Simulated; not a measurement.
# TlF (001): surface energy and levels, part 4 of 4

Aim: for TlF, find the bulk's equilibrium cell, then cut the (001) surface, relax it and get its surface energy and levels.

DFT PBE, scalar-relativistic, plane waves, PAW. Earlier steps stand in the parts before.

## 10. A run with other settings

File input.yaml:

```yaml
crystal:
  lattice:
    - [4.0211447155, 0.0, 0.0]
    - [0.0, 4.0211447155, 0.0]
    - [0.0, 0.0, 23.5359560127]
  atoms:
    - { symbol: Tl, position: [0.5, 0.5, 0.3020297102] }
    - { symbol: F, position: [0.0, 0.0, 0.3235956689] }
    - { symbol: Tl, position: [0.0, 0.0, 0.4276042941] }
    - { symbol: F, position: [0.5, 0.5, 0.4059582282] }
    - { symbol: Tl, position: [0.5, 0.5, 0.5723970846] }
    - { symbol: F, position: [0.0, 0.0, 0.594040971] }
    - { symbol: Tl, position: [0.0, 0.0, 0.6979689891] }
    - { symbol: F, position: [0.5, 0.5, 0.676405054] }
basis:
  ecutwfc: 420
kpoints:
  mp_grid: { grid: [7, 7, 1] }
hamiltonian:
  xc: pbe
scf:
  occupations: { method: gaussian, width: 5.0 }
  max_iter: 75
output:
  forces: true
  eigenvalues: true
efield:
  axis: 3
  dipole_correction: true
  ramp_width: 0.04
```

Started as:

```console
$ dft run input.yaml --threads 2 --pin off --max-ram 5632MiB --backend cpu --events-out ev --progress --plain --runs-dir out
```

What it wrote, cut to the lines that bear on the results:

```text
Warning: RAYON_NUM_THREADS=2 ignored (pool sized by the plan → 2); use --threads N
band count auto-derived: 149 (N_el = 80.0; filled up to band 40; 48 by the electrons, moments and atoms)
[...]
Pseudopotentials: kind: paw
Pseudopotential: Tl, paw, valence charge 13, recommended cutoff 420 eV (normal), Tl.paw
Pseudopotential: F, paw, valence charge 7, recommended cutoff 420 eV (normal), F.paw
Functional definition: PBE
[...]
Crystal: 8 atoms, lattice volume = 380.567 Å³
[...]
WARN: efield: at this solve's end the planar-averaged density reaches 5.82e-4 e/Å³ inside the ramp window [0.9375, 0.0625] (bound 1e-5 e/Å³); the window's nearer edge stands 5.64 Å from this solve's nearest atom along the axis. Its work functions, free energy, forces, stress, dipole, [...]
Vacuum region:   at the solve's end the planar-averaged density reaches 5.82e-4 e/Å³ inside the ramp window [0.9375, 0.0625] (bound 1e-5 e/Å³)
[...]
--- Forces (eV/Å), atoms counted from 1 ---
  atom   1  Tl     0.00000000     0.00000000    -1.16074170
  atom   2  F      0.00000000     0.00000000    -0.54401951
  atom   3  Tl    -0.00000000     0.00000000     1.00866726
  atom   4  F     -0.00000000     0.00000000     0.53544670
  atom   5  Tl    -0.00000000     0.00000000    -1.00872890
  atom   6  F      0.00000000     0.00000000    -0.53549174
  atom   7  Tl     0.00000000     0.00000000     1.16079493
  atom   8  F      0.00000000     0.00000000     0.54407366
[...]
--- Band table (eV; the first three rows and the last of 10) ---
[...]
```

Run time: 30 s. Hardware: 2 threads of Arm Neoverse V2, shared host; peak memory 1.1 GiB.

## 11. Can this result be trusted?

This run ends as converged, with warnings (vacuum density over bound). Its log warns: «efield: at this solve's end the planar-averaged density reaches 5.82e-4 e/Å³ inside the ramp window [0.9375, 0.0625] (bound 1e-5 e/Å³) ...»

Look at the input: scf.occupations.width is 5.0. A smearing of this width stands for electrons at many thousands of kelvin; it empties bonding states and fills antibonding ones.

To undo it: set scf.occupations.width to 0.05.

| run | ending | energy change | gap (eV) | force (eV/Å) | cycles | time |
| --- | --- | --- | --- | --- | --- | --- |
| step 9 | converged | 0 | 3.47 | 0.00 | - | 1.7 min |
| altered | converged | +656.9 meV/atom (σ→0) | 4.04 | 1.16 | 10 | 30 s |

Changing the smearing moves the energy by +656.9 meV/atom (σ→0 values), and the gap on the mesh goes from 3.47 to 4.04 eV and the largest force goes from 0.00 to 1.16 eV/Å.

## 12. Surface energy and levels of (001)

The surface energy is (E_slab − N·E_bulk) / 2A, with N = 8 atoms and A = 16.17 Å².

|  | as cut | relaxed |
| --- | --- | --- |
| surface energy, mean of both faces | 0.10 J/m² | -0.07 J/m² |
| gap of the slab on the mesh | 2.88 eV | 3.47 eV |
| bulk valence top under the vacuum level | 5.50 eV | n/a |
| bulk conduction bottom under the vacuum level | 3.25 eV | n/a |
| dipole along +c (e·Å/cell) | 0.000 | 0.000 |

The bulk's band edges are placed through the mean potential in the slab's middle.

Spacings of the planes, from the bottom up:

| plane | atoms | spacing to the next, as cut (Å) | relaxed (Å) | change (%) | rumpling (Å) |
| --- | --- | --- | --- | --- | --- |
| 1 | TlF | 2.845 | 2.447 | -14.0 | 0.508 |
| 2 | TlF | 2.845 | 3.917 | +37.7 | 0.509 |
| 3 | TlF | 2.845 | 2.447 | -14.0 | 0.509 |
| 4 | TlF |  |  |  | 0.508 |

## 13. Outcome

The summary covers parts 1 to 4. Changes of volume or cell count from the first structure of part 1.

```
                                                                     quantity                                                                      value
                                            bulk: relaxed cell (conventional)  a = 5.688 Å, b = 5.688 Å, c = 5.688 Å, α = 90.00°, β = 90.00°, γ = 90.00°
                                                   bulk: space group (0.01 Å)                                                            Fm-3m (No. 225)
                                                                 bulk: volume                                                              23.00 Å³/atom
bulk: formation energy (elements from runs with the same settings, not shown)                                                              -1.69 eV/atom
                                   surface energy, (001), cut with TlF on top                                                                 -0.07 J/m²
```

In words: The bulk's relaxed volume is 5.8 % larger than at the start. PBE usually gives cells somewhat too large. The outermost spacing of (001) contracts by 14.0 %, and relaxation gains 0.174 J/m² a face. Another spacing, gap 2 from the bottom, changes more, by +37.7 %. The top plane rumples by 0.51 Å. A negative surface energy shows that the bulk reference is not the lowest state. These runs have no spin-orbit coupling; with Tl it would split and shift bands.
